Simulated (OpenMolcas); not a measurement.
# Rn⁶⁺: CASSCF and CASPT2 terms and fine-structure levels

Which level of Rn⁶⁺ lies lowest, and where do the others fall? The reference wave functions come first, then spin-orbit coupling, then second-order correlation under several settings.

The numbers are computed with OpenMolcas 26.06 (state-averaged CASSCF and CASPT2, spin-orbit coupling by RASSI with atomic mean-field integrals), except any that are marked as measured or tabulated.

### 1 What is computed

```
Species                           : Rn⁶⁺ (radon, Z = 86, 80 electrons)
Basis                             : ANO-R3 [9s8p6d3f3g2h], 133 functions
Scalar Hamiltonian                : X2C, finite nucleus
Inactive shells                   : 1s 2s 2p 3s 3p 3d 4s 4p 4d 4f 5s 5p 5d
Active space                      : 2 electrons in 4 orbitals (6s 6p)
Some configurations of this space : 6p2, 6s 6p, 6s2
Orbitals                          : optimised for each spin and parity, averaged over the low roots
```

The outer shells:

6p2
```
6p [↑ ][↑ ][  ]
```

6s 6p
```
6s [↑ ]
6p [↑ ][  ][  ]
```

6s2
```
6s [↑↓]
```

Each step is its own input file, run in one work folder so that later steps find the files of earlier ones. Labels, J, g values, rates, χT and fits are worked out afterwards by a script from the matrices that RASSI stores.

### 2 Basis and integrals

The input, a.inp:

```
&GATEWAY
Coord
1

Rn 0.0 0.0 0.0
Basis=ANO-R3
Group=XYZ
NoMove
AngMom=0.0 0.0 0.0
AMFI
&SEWARD
```

Standard output:

```text
Basis set label: RN.ANO-R...9S8P6D3F3G2H.

      Electronic valence basis set:
      ------------------
      Associated Effective Charge  86.000000 au
      Associated Actual Charge     86.000000 au
      Nuclear Model: Finite nucleus - Gaussian distribution
        Gaussian exponent, Xi/bohr**(-2):  1.32423E+08

      Shell  nPrim  nBasis  Cartesian Spherical Contaminant
         s      25       9        X
         p      22       8        X
         d      14       6                 X
         f       9       3                 X
         g       6       3                 X
         h       4       2                 X
                  Relativistic X2C integrals
                  Atomic mean-field integrals
```

### 3 CASSCF: triplets of even parity, 3 roots

The input, a.inp:

```
&RASSCF
FileOrb=start.orb
Symmetry=1
Spin=3
nActEl=2 0 0
Inactive=20 19
Ras2=1 3
CIRoot=3 3 1
SDav=3
CIMx=300
Iter=120 100
PrWF=0.3
OrbListing=Nothing
MaxOrb=0
Atom
>>> COPY $Project.JobIph JOB001
```

start.orb holds the contracted functions of the basis, ordered by shell, or the orbitals of the step before.

Standard output, shortened:

```text
[...]
      Number of active orbitals                  4
[...]
      Spin quantum number                      1.0
[...]
      Active orbitals                            1   3
[...]
      Number of CSFs                             3
      Number of root(s) required                 3
[...]
 ###    WARNING: Problems in orbital optimization.                           ###
 ###                                                                         ###
 ###                                                                         ###
[...]
      Convergence after  4 iterations
[...]
      Natural orbitals and occupation numbers for root  1
      sym 1:   0.000000
      sym 2:   1.000000   1.000000   0.000000
      Natural orbitals and occupation numbers for root  2
      sym 1:   0.000000
      sym 2:   0.000000   1.000000   1.000000
      Natural orbitals and occupation numbers for root  3
      sym 1:   0.000000
      sym 2:   1.000000   0.000000   1.000000
::    RASSCF root number  1 Total energy: -23547.42553086
::    RASSCF root number  2 Total energy: -23547.42553086
::    RASSCF root number  3 Total energy: -23547.42553086
```

The warning on the orbital optimisation comes with active orbitals that are nearly full or empty in all roots, whose rotations are then almost redundant.

### 4 CASSCF: singlets of even parity, 7 roots

The input, a.inp:

```
&RASSCF
FileOrb=start.orb
Symmetry=1
Spin=1
nActEl=2 0 0
Inactive=20 19
Ras2=1 3
CIRoot=7 7 1
SDav=7
CIMx=300
Iter=120 100
PrWF=0.3
OrbListing=Nothing
MaxOrb=0
Atom
LevShft=1.5
>>> COPY $Project.JobIph JOB002
```

Standard output, shortened:

```text
[...]
      Number of active orbitals                  4
[...]
      Spin quantum number                      0.0
[...]
      Active orbitals                            1   3
[...]
      Number of CSFs                             7
      Number of root(s) required                 7
[...]
      Convergence after  8 iterations
[...]
      Natural orbitals and occupation numbers for root  1
      sym 1:   1.970789
      sym 2:   0.009737   0.009737   0.009737
      Natural orbitals and occupation numbers for root  2
      sym 1:   0.000000
      sym 2:   1.001980   0.000004   0.998016
      Natural orbitals and occupation numbers for root  3
      sym 1:   0.000000
      sym 2:   0.000008   1.002896   0.997096
::    RASSCF root number  1 Total energy: -23548.75372849
::    RASSCF root number  2 Total energy: -23547.36563859
[...]
::    RASSCF root number  4 Total energy: -23547.36563859
::    RASSCF root number  5 Total energy: -23547.36563859
::    RASSCF root number  6 Total energy: -23547.36563859
::    RASSCF root number  7 Total energy: -23547.25443065
```

### 5 Reference wave functions, triplets of odd parity, 3 roots

The input, a.inp:

```
&RASSCF
FileOrb=start.orb
Symmetry=2
Spin=3
nActEl=2 0 0
Inactive=20 19
Ras2=1 3
CIRoot=3 3 1
SDav=3
CIMx=300
Iter=120 100
PrWF=0.3
OrbListing=Nothing
MaxOrb=0
Atom
>>> COPY $Project.JobIph JOB003
```

Standard output:

```text
Wave function specifications:
      -----------------------------

      Number of closed shell electrons          78
      Number of electrons in active shells       2
      Max number of holes in RAS1 space          0
      Max nr of electrons in RAS3 space          0
      Number of inactive orbitals               39
      Number of active orbitals                  4
      Number of secondary orbitals              90
      Spin quantum number                      1.0
      State symmetry                             2
Orbital specifications:
      -----------------------

      Symmetry species                           1   2
                                                ag  au
      Frozen orbitals                            0   0
      Inactive orbitals                         20  19
      Active orbitals                            1   3
      RAS1 orbitals                              0   0
      RAS2 orbitals                              1   3
      RAS3 orbitals                              0   0
      Secondary orbitals                        45  45
      Deleted orbitals                           0   0
      Number of basis functions                 66  67
      Number of CSFs                             3
      Number of root(s) required                 3
      Iter CI   SX   CI       RASSCF       Energy    max ROT     max BLB   max BLB  Level Ln srch  Step   QN
          iter iter root      energy       change     param      element    value   shift minimum  type update
 Nr of preliminary CI iterations:   1
      Total energies have been shifted. Add               -23000.00 au
        1   1    2    0  -548.16454339    0.00E+00   5.45E-08   21  24 1 -1.92E-07   0.00   0.00    SX    NO
        2   1    2    0  -548.16454339   -5.46E-11   1.30E-08   21  23 1 -3.60E-08   0.00   0.00    SX    NO
        3   1    1    0  -548.16454339    1.09E-11   0.00E+00   21  24 1 -1.38E-08   0.00   0.00    SX    NO
        4   1    1    0  -548.16454339   -1.46E-11   0.00E+00   21  24 1 -1.38E-08   0.00   0.00    SX    NO
      Convergence after  4 iterations
        5   1    1    0  -548.16454339    2.55E-11   0.00E+00   21  24 1 -1.38E-08   0.00   0.00    SX    NO
      Natural orbitals and occupation numbers for root  1
      sym 1:   1.000000
      sym 2:   1.000000   0.000000   0.000000
      Natural orbitals and occupation numbers for root  2
      sym 1:   1.000000
      sym 2:   0.000000   0.000000   1.000000
      Natural orbitals and occupation numbers for root  3
      sym 1:   1.000000
      sym 2:  -0.000000   1.000000   0.000000
::    RASSCF root number  1 Total energy: -23548.16454339
::    RASSCF root number  2 Total energy: -23548.16454339
::    RASSCF root number  3 Total energy: -23548.16454339
```

### 6 CASSCF: singlets of odd parity, 3 roots

Edit a.inp of step 5 so:

```diff
@@ -3,3 +3,3 @@
 Symmetry=2
-Spin=3
+Spin=1
 nActEl=2 0 0
@@ -15,2 +15,2 @@
 Atom
->>> COPY $Project.JobIph JOB003
+>>> COPY $Project.JobIph JOB004
```

Standard output, shortened:

```text
[...]
      Number of active orbitals                  4
[...]
      Spin quantum number                      0.0
[...]
      Active orbitals                            1   3
[...]
      Number of CSFs                             3
      Number of root(s) required                 3
[...]
      Convergence after  7 iterations
[...]
      Natural orbitals and occupation numbers for root  1
      sym 1:   1.000000
      sym 2:   1.000000   0.000000   0.000000
      Natural orbitals and occupation numbers for root  2
      sym 1:   1.000000
      sym 2:   0.000000   0.000000   1.000000
      Natural orbitals and occupation numbers for root  3
      sym 1:   1.000000
      sym 2:   0.000000   1.000000   0.000000
::    RASSCF root number  1 Total energy: -23547.96007465
::    RASSCF root number  2 Total energy: -23547.96007465
::    RASSCF root number  3 Total energy: -23547.96007465
```

### 7 RASSI: spin-orbit coupling between the states

The input, a.inp:

```
&RASSI
NrOfJobIphs=4 3 7 3 3
1 2 3
1 2 3 4 5 6 7
1 2 3
1 2 3
IphNames
JOB001
JOB002
JOB003
JOB004
EJob
SpinOrbit
DIPRint=1.0
SOCoupling=1000.0
Subsets=2
MEES
Property=10
'ANGMOM' 1 'ANGMOM' 2 'ANGMOM' 3 'MLTPL  1' 1 'MLTPL  1' 2 'MLTPL  1' 3
'AMFI' 1 'AMFI' 2 'AMFI' 3 'MLTPL  2' 6
SOProperty=3
'ANGMOM' 1 'ANGMOM' 2 'ANGMOM' 3
```

Standard output:

```text
SPIN-FREE ENERGIES:
  (Shifted by EMIN (a.u.) =     -23548.7537284939)

 SF State       Relative EMIN(au)   Rel lowest level(eV)    D:o, cm**(-1)      L_eff

     4             0.0000000000        0.0000000000              0.0000         0.0
    11             0.5891851084       16.0325435541         129311.1845         1.0
    12             0.5891851084       16.0325435541         129311.1845         1.0
    13             0.5891851084       16.0325435541         129311.1845         1.0
    14             0.7936538457       21.5964213399         174186.8852         1.0
    15             0.7936538457       21.5964213399         174186.8852         1.0
    16             0.7936538457       21.5964213399         174186.8852         1.0
     2             1.3281976345       36.1420988439         291505.6862         1.0
     3             1.3281976345       36.1420988439         291505.6862         1.0
     1             1.3281976345       36.1420988439         291505.6862         1.0
     8             1.3880899037       37.7718505135         304650.5199         2.0
     9             1.3880899037       37.7718505135         304650.5199         2.0
     5             1.3880899037       37.7718505135         304650.5199         2.0
     6             1.3880899037       37.7718505135         304650.5199         2.0
     7             1.3880899037       37.7718505135         304650.5199         2.0
    10             1.4992978391       40.7979725964         329057.8405         0.0
     Dipole printing threshold changed to   1.00000000E+00

++ Dipole transition strengths (spin-free states):
   -----------------------------------------------
     for osc. strength at least  1.00000000E+00

  ( Max oscillator strength is only   0.93554397001481604      )
--
Eigenvalues of complex Hamiltonian:
   -----------------------------------
  (Shifted by EMIN (a.u.) =     -23548.7537284939)

 SO State       Relative EMIN(au)   Rel lowest level(eV)    D:o, cm**(-1)     J-value

     1            -0.0003702774        0.0000000000              0.0000         0.0
     2             0.4626146747       12.5984623580         101613.4517         0.0
     3             0.5014158669       13.6542965834         110129.3290         0.7
     4             0.5014158669       13.6542965834         110129.3290         0.8
     5             0.5014158669       13.6542965834         110129.3290         0.8
     6             0.6524703252       17.7646977929         143281.9506         1.5
     7             0.6524703252       17.7646977929         143281.9506         1.9
     8             0.6524703252       17.7646977929         143281.9506         1.6
     9             0.6524703252       17.7646977929         143281.9506         1.4
    10             0.6524703252       17.7646977929         143281.9506         1.4
    11             0.8181378704       22.2727413534         179641.7740         0.8
    12             0.8181378704       22.2727413534         179641.7740         0.8
    13             0.8181378704       22.2727413534         179641.7740         0.6
    14             1.1269363862       30.6755770394         247415.2144        -0.0
    15             1.2671819084       34.4918521131         278195.5487         0.8
    16             1.2671819084       34.4918521131         278195.5487         0.6
    17             1.2671819084       34.4918521131         278195.5487         0.9
    18             1.3019221472       35.4371821691         285820.1498         1.4
    19             1.3019221472       35.4371821691         285820.1498         1.8
    20             1.3019221472       35.4371821691         285820.1498         1.4
    21             1.3019221472       35.4371821691         285820.1498         1.6
    22             1.3019221472       35.4371821691         285820.1498         1.6
    23             1.4753811172       40.1572412008         323889.9933         1.6
    24             1.4753811172       40.1572412008         323889.9933         1.6
    25             1.4753811172       40.1572412008         323889.9933         1.4
    26             1.4753811172       40.1572412008         323889.9933         1.7
    27             1.4753811172       40.1572412008         323889.9933         1.5
    28             1.5788979125       42.9740766998         346609.3038        -0.0
Weights of the five most important spin-orbit-free states for each spin-orbit state.

 SO State  Total energy (au)           Spin-free states, spin, and weights
 -------------------------------------------------------------------------------------------------------
    1        -0.000370       4 0.0  0.9997    1 1.0  0.0001    3 1.0  0.0001    2 1.0  0.0001   10 0.0  0.0000
    2         0.462615      11 1.0  0.3333   13 1.0  0.3333   12 1.0  0.3333   15 0.0  0.0000   14 0.0  0.0000
    3         0.501416      13 1.0  0.4587   12 1.0  0.2419   11 1.0  0.2221   14 0.0  0.0385   15 0.0  0.0368
    4         0.501416      12 1.0  0.4512   11 1.0  0.4383   16 0.0  0.0696   13 1.0  0.0332   14 0.0  0.0060
    5         0.501416      13 1.0  0.4308   11 1.0  0.2623   12 1.0  0.2296   15 0.0  0.0388   14 0.0  0.0328
    6         0.652470      13 1.0  0.5245   11 1.0  0.2753   12 1.0  0.2002   15 0.0  0.0000   14 0.0  0.0000
    7         0.652470      13 1.0  0.5875   12 1.0  0.2571   11 1.0  0.1554   15 0.0  0.0000   16 0.0  0.0000
    8         0.652470      13 1.0  0.4776   12 1.0  0.2978   11 1.0  0.2246   15 0.0  0.0000   16 0.0  0.0000
    9         0.652470      11 1.0  0.5020   12 1.0  0.4439   13 1.0  0.0541   14 0.0  0.0000   16 0.0  0.0000
   10         0.652470      11 1.0  0.5094   12 1.0  0.4677   13 1.0  0.0229   15 0.0  0.0000   16 0.0  0.0000
   11         0.818138      16 0.0  0.9214   12 1.0  0.0386   11 1.0  0.0379   15 0.0  0.0009   13 1.0  0.0008
   12         0.818138      15 0.0  0.9216   11 1.0  0.0386   13 1.0  0.0386   16 0.0  0.0009   14 0.0  0.0001
```

Time for these steps: 93 s (1 thread, shared host).

The roots that group into whole terms:

```csv
configuration,term,E (eV)
6s2,1S,0.0000
6s 6p,3P*,16.0325
6s 6p,1P*,21.5964
6p2,3P,36.1421
6p2,1D,37.7719
6p2,1S,40.7980
```

Fine-structure levels, from the RASSI matrices grouped by J:

```csv
Configuration,Term,J,E (eV),g,Leading %
6s2,1S,0,0.0000,,100
6s 6p,3P*,0,12.5985,,100
6s 6p,3P*,1,13.6543,1.462,92
6s 6p,3P*,2,17.7647,1.501,100
6s 6p,1P*,1,22.2727,1.039,92
6p2,3P,0,30.6756,,82
6p2,3P,1,34.4919,1.501,100
6p2,1D,2,35.4372,1.249,50
6p2,3P,2,40.1572,1.252,50
6p2,1S,0,42.9741,,82
```

The strongest lines between these levels (CASSCF energies, vacuum wavelengths; moments from the reference wave functions; branching within the model space):

```csv
upper,lower,type,λ (nm),A (s-1),branching %
6p2 3P2,6s2 1S0,E2,30.87,1.64e+04,0.0
6p2 1D2,6s2 1S0,E2,34.99,1.18e+04,0.0
6p2 1S0,6s 6p 3P* 1,E1,42.29,6.12e+08,2.4
6p2 3P2,6s 6p 3P* 1,E1,46.78,8.83e+08,5.1
6p2 3P2,6s 6p 3P* 2,E1,55.37,9.25e+09,53.0
6s 6p 1P* 1,6s2 1S0,E1,55.67,1.92e+10,100.0
6p2 3P1,6s 6p 3P* 0,E1,56.63,7.63e+09,46.2
6p2 1D2,6s 6p 3P* 1,E1,56.92,6.41e+09,51.1
6p2 3P1,6s 6p 3P* 1,E1,59.5,4.56e+09,27.6
6p2 1S0,6s 6p 1P* 1,E1,59.89,2.54e+10,97.6
6p2 3P2,6s 6p 1P* 1,E1,69.32,7.33e+09,42.0
6p2 1D2,6s 6p 3P* 2,E1,70.16,4.49e+09,35.8
6p2 3P0,6s 6p 3P* 1,E1,72.84,1.12e+10,99.3
6p2 3P1,6s 6p 3P* 2,E1,74.12,4.26e+09,25.8
6s 6p 3P* 1,6s2 1S0,E1,90.8,3.41e+08,100.0
6p2 1D2,6s 6p 1P* 1,E1,94.18,1.64e+09,13.1
6p2 3P1,6s 6p 1P* 1,E1,101.5,7.70e+07,0.5
6p2 1S0,6p2 3P1,M1,146.2,3.06e+03,0.0
6p2 3P0,6s 6p 1P* 1,E1,147.6,8.30e+07,0.7
6p2 3P2,6p2 3P1,M1,218.8,6.51e+02,0.0
6p2 3P2,6p2 1D2,M1,262.7,5.61e+02,0.0
6s 6p 3P* 2,6s 6p 3P* 1,M1,301.6,4.56e+02,92.7
```

[end of part 1 of 2]

Run times: 3 timed runs behind this needed 5.4 to 93 s of wall time each, on one thread (processor not recorded).
